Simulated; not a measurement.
**H₂BrO (doublet): one geometry, many settings at distance Br1–H2 along a hydrogen transfer = 1.321 Å**

Aim: run H₂BrO (doublet) at one geometry under a spread of methods and options, and see what each costs and gives.

The runs use an electronic-structure code, Gaussian basis; the settings change from run to run.

13 further runs of the same task are left out: 6 for a known fault of the program, 6 that didn't finish, 1 set aside as unsound or not needed.

**1. The geometry**

The geometry derives from fragments relaxed apart (PBE0/def2-TZVP) and kept rigid, so it is no stationary point. A hydrogen atom is moved between rigid fragments. No spin-orbit coupling is included. The filled d shell of Br may be among the frozen orbitals whatever the setting's name suggests; the logs give the count.

4 atoms, charge 0, spin multiplicity 2.

Atoms are counted from 1 here; the program's logs count them from 0.

Bond lengths: Br1–H2 1.321 Å, O3–H4 0.973 Å.

**2. CISD/STO-3G**

in.yaml reads:

```yaml
crystal:
  periodic: [false, false, false]
  atoms:
    - {symbol: Br, position_ang: [-1.941215, 0.234988, 0.000000]}
    - {symbol: H, position_ang: [-0.620215, 0.234988, 0.000000]}
    - {symbol: O, position_ang: [1.154785, 0.234988, 0.000000]}
    - {symbol: H, position_ang: [1.406644, -0.704963, 0.000000]}
basis:
  gaussian: {orbitals: STO-3G}
magnetization: {spin_polarized: false, initial_magnetization: 1}
correlation: {active_space: {ras: {orbitals: [7, 1, 2], electrons: 15, max_holes: 2, max_particles: 2}, fixed_orbitals: true}}
accuracy: high
```

Started as:

```
$ dft run in.yaml --threads 1 --pin off --events-out ev --progress --plain --max-ram 2393MiB
```

What it wrote:

```text
Functional definition: HF
  name "HF"
  cite "Fock, Z. Phys. 61, 126 (1930) doi:10.1007/BF01340294"
  parent pbe
  exchange = exact_x
  correlation = 0
314 factors; integrals over basis functions are off by at most 1.9e-8 eV
mean field evaluation 1: about -71281.7900 eV, gradient 1.2e1 eV
mean field evaluation 2: about -71281.8372 eV, gradient 1.2e1 eV
mean field evaluation 4: about -71282.4071 eV, gradient 3.1e0 eV
mean field evaluation 8: about -71282.6033 eV, gradient 1.9e-4 eV
mean field evaluation 16: about -71282.4546 eV, gradient 2.9e-1 eV
mean field evaluation 32: about -71282.6016 eV, gradient 7.9e-2 eV
mean field -71282.60333467 eV, -2619.5873554653 hartree, gradient 6.4e-9 eV, S^2 0.750000; 6 other end points of the search recorded, 0 dependent functions left out
reference -71282.60333467 eV, -2619.5873554653 hartree; 23, 22 occupied and 2, 3 virtual orbitals, 314 factors
state -71283.76228568 eV, -2619.6299461291 hartree
Total energy: -71283.76228568 eV, -2619.6299461291 hartree
```

Run time: 0.36 s. Hardware: 1 thread of Arm Neoverse V1, shared host.

From the report: 354 determinants.

**3. HF/cc-pVDZ**

Changes to in.yaml since step 2:

```diff
@@ -8,5 +8,5 @@
 basis:
-  gaussian: {orbitals: STO-3G}
+  gaussian: {orbitals: cc-pVDZ}
 magnetization: {spin_polarized: false, initial_magnetization: 1}
-correlation: {active_space: {ras: {orbitals: [7, 1, 2], electrons: 15, max_holes: 2, max_particles: 2}, fixed_orbitals: true}}
-accuracy: high
+hamiltonian: {xc: hf}
+output: {forces: true, orbitals: {seedname: orbitals}}
```

Same command.

What it wrote:

```text
Functional definition: HF
  name "HF"
  cite "Fock, Z. Phys. 61, 126 (1930) doi:10.1007/BF01340294"
  parent pbe
  exchange = exact_x
  correlation = 0
531 factors; integrals over basis functions are off by at most 1.5e-3 eV
mean field evaluation 1: about -72055.7813 eV, gradient 4.6e1 eV
mean field evaluation 2: about -72055.7928 eV, gradient 4.6e1 eV
mean field evaluation 4: about -72063.8045 eV, gradient 2.3e1 eV
mean field evaluation 8: about -72065.3566 eV, gradient 1.4e0 eV
mean field evaluation 16: about -72065.3650 eV, gradient 1.9e-5 eV
mean field evaluation 32: about -72065.3139 eV, gradient 1.2e-1 eV
mean field evaluation 64: about -72059.3017 eV, gradient 6.2e0 eV
mean field evaluation 96: about -72065.2626 eV, gradient 3.2e-1 eV
mean field -72065.36496951 eV, -2648.3533149706 hartree, gradient 2.1e-6 eV, S^2 0.750000; 3 other end points of the search recorded, 0 dependent functions left out
the calculation of the forces begins
reference -72065.36496951 eV, -2648.3533149706 hartree; 23, 22 occupied and 28, 29 virtual orbitals, 531 factors
Total energy: -72065.36496951 eV, -2648.3533149706 hartree
Atom 0 at    -1.941215     0.234988     0.000000 Å, force    -3.970608    -0.040876    -0.000000 eV/Å
Atom 1 at    -0.620215     0.234988     0.000000 Å, force     3.068391     0.130204     0.000000 eV/Å
Atom 2 at     1.154785     0.234988     0.000000 Å, force     0.983673    -0.808486     0.000000 eV/Å
Atom 3 at     1.406644    -0.704963     0.000000 Å, force    -0.081457     0.719157    -0.000000 eV/Å
Dipole moment:     0.525518    -0.364091     0.000000 e Å
```

Wall time 1.7 s (1 thread of Arm Neoverse V1, shared host).

**4. HF/def2-mTZVP**

Changes to in.yaml since step 3:

```diff
@@ -8,5 +8,5 @@
 basis:
-  gaussian: {orbitals: cc-pVDZ}
+  gaussian: {orbitals: def2-mTZVP}
 magnetization: {spin_polarized: false, initial_magnetization: 1}
 hamiltonian: {xc: hf}
-output: {forces: true, orbitals: {seedname: orbitals}}
+output: {orbitals: {seedname: orbitals}}
```

Launched as before.

What it wrote:

```text
Functional definition: HF
  name "HF"
  cite "Fock, Z. Phys. 61, 126 (1930) doi:10.1007/BF01340294"
  parent pbe
  exchange = exact_x
  correlation = 0
603 factors; integrals over basis functions are off by at most 1.2e-3 eV
mean field evaluation 1: about -72056.9448 eV, gradient 4.9e1 eV
mean field evaluation 2: about -72056.9543 eV, gradient 4.9e1 eV
mean field evaluation 4: about -72064.7842 eV, gradient 2.4e1 eV
mean field evaluation 8: about -72066.4803 eV, gradient 1.6e0 eV
mean field evaluation 16: about -72066.4922 eV, gradient 1.8e-5 eV
mean field evaluation 32: about -72066.4557 eV, gradient 8.1e-2 eV
mean field evaluation 64: about -72065.5894 eV, gradient 1.5e1 eV
mean field evaluation 96: about -72057.3257 eV, gradient 3.1e0 eV
mean field -72066.49222668 eV, -2648.3947409076 hartree, gradient 5.3e-6 eV, S^2 0.750000; 3 other end points of the search recorded, 0 dependent functions left out
reference -72066.49222668 eV, -2648.3947409076 hartree; 23, 22 occupied and 43, 44 virtual orbitals, 603 factors
Total energy: -72066.49222668 eV, -2648.3947409076 hartree
```

It took 2.1 s on 1 thread of Arm Neoverse V1, shared host.

**5. CCSD(T)/6-31G**

Changes to in.yaml since step 4:

```diff
@@ -8,5 +8,5 @@
 basis:
-  gaussian: {orbitals: def2-mTZVP}
-magnetization: {spin_polarized: false, initial_magnetization: 1}
-hamiltonian: {xc: hf}
-output: {orbitals: {seedname: orbitals}}
+  gaussian: {orbitals: 6-31G}
+magnetization: {spin_polarized: true, initial_magnetization: 1}
+hamiltonian: {xc: {name: PBE}}
+correlation: {method: ccsd_t, electrons: outside_noble_gas}
```

Same command.

What it wrote:

```text
Functional definition: PBE
  name "PBE"
  cite "Perdew, Burke & Ernzerhof, Phys. Rev. Lett. 77, 3865 (1996) doi:10.1103/PhysRevLett.77.3865"
  parent pbe
  parameter kappa = 0.804
  parameter beta = 0.06672455060314922
  exchange = pbe_x(kappa = kappa, mu = beta*pi^2/3)
  correlation = pbe_c(beta = beta)
398 factors; integrals over basis functions are off by at most 6.1e-4 eV
mean field evaluation 1: about -72086.1597 eV, gradient 4.8e1 eV
mean field evaluation 2: about -72086.1464 eV, gradient 4.8e1 eV
mean field evaluation 4: about -72097.6139 eV, gradient 2.1e1 eV
mean field evaluation 8: about -72099.3840 eV, gradient 4.2e0 eV
mean field evaluation 16: about -72099.5160 eV, gradient 1.2e-3 eV
mean field evaluation 32: about -72099.3836 eV, gradient 1.2e-2 eV
mean field evaluation 64: about -72099.3954 eV, gradient 2.6e-1 eV
mean field evaluation 96: about -72099.3836 eV, gradient 1.2e-2 eV
mean field evaluation 128: about -72020.3255 eV, gradient 6.3e1 eV
mean field -72099.51599253 eV, -2649.6083419182 hartree, gradient 5.0e-6 eV, S^2 0.751331; 9 other end points of the search recorded, 0 dependent functions left out
15 core orbitals not correlated: weight in the atoms' cores, before any rotation towards them, 0.999 or more for the frozen orbitals, at most 0.000 for the correlated occupied ones
reference -72054.00654540 eV, -2647.9359005836 hartree; 8, 7 occupied and 19, 20 virtual orbitals, 398 factors
second order -4.23251110 eV of doubles, -0.67380357 eV of singles
cycle   1  -4.74633308 eV  change    1.7e-1 eV  update   8.4e-2
cycle   2  -4.95209189 eV  change   -2.1e-1 eV  update   6.5e-2
cycle   3  -5.12898979 eV  change   -1.8e-1 eV  update   3.1e-2
cycle   4  -5.15730407 eV  change   -2.8e-2 eV  update   1.5e-2
cycle   5  -5.17212950 eV  change   -1.5e-2 eV  update   6.6e-3
cycle   6  -5.17304420 eV  change   -9.1e-4 eV  update   1.7e-3
cycle   7  -5.17279780 eV  change    2.5e-4 eV  update   5.9e-4
cycle   8  -5.17292821 eV  change   -1.3e-4 eV  update   2.2e-4
cycle   9  -5.17295179 eV  change   -2.4e-5 eV  update   7.8e-5
cycle  10  -5.17294169 eV  change    1.0e-5 eV  update   3.1e-5
cycle  11  -5.17295547 eV  change   -1.4e-5 eV  update   1.3e-5
perturbative correction -0.04607647 eV, -0.0016932789 hartree
Total energy: -72059.22557733 eV, -2648.1276964696 hartree
```

Run time: 8 s. Hardware: 1 thread of Arm Neoverse V1, shared host.

From the report: ⟨S²⟩ of the determinant 0.751 (pure doublet: 0.75); correlation -5.2190 eV; T1 0.056; largest double amplitude 0.04. The orbitals are Kohn-Sham ones, so correlation energy and T1 don't compare with those on Hartree-Fock orbitals.

**6. The runs in one table**

Where basis and cores are those of an earlier UCCSDT(Q)/cc-pVDZ run (-72073.9646 eV), and the state is the same kind, the miss against it is given.

```
                          level         correlated  functions  energy (eV)  from UCCSDT(Q) (meV)    time
                    CISD/STO-3G  outside noble gas         25  -71283.7623                        0.36 s
                     HF/cc-pVDZ                            51  -72065.3650                8599.6   1.7 s
                  HF/def2-mTZVP                            66  -72066.4922                         2.1 s
CCSD(T)/6-31G (on PBE orbitals)  outside noble gas         42  -72059.2256                           8 s
```

**7. Outcome**

| quantity | value |
| --- | --- |
| runs | 4 |
| quickest | CISD/STO-3G, 0.36 s |
| slowest | CCSD(T)/6-31G (on PBE orbitals), 8 s |

Total energies in different bases, with other cores or another treatment of relativity can't be set against each other. CCSD(T)/6-31G (on PBE orbitals) took 22 times as long as CISD/STO-3G; the jobs differ in more than the method. Hartree-Fock, CASSCF and CASCI lack dynamic correlation by design.
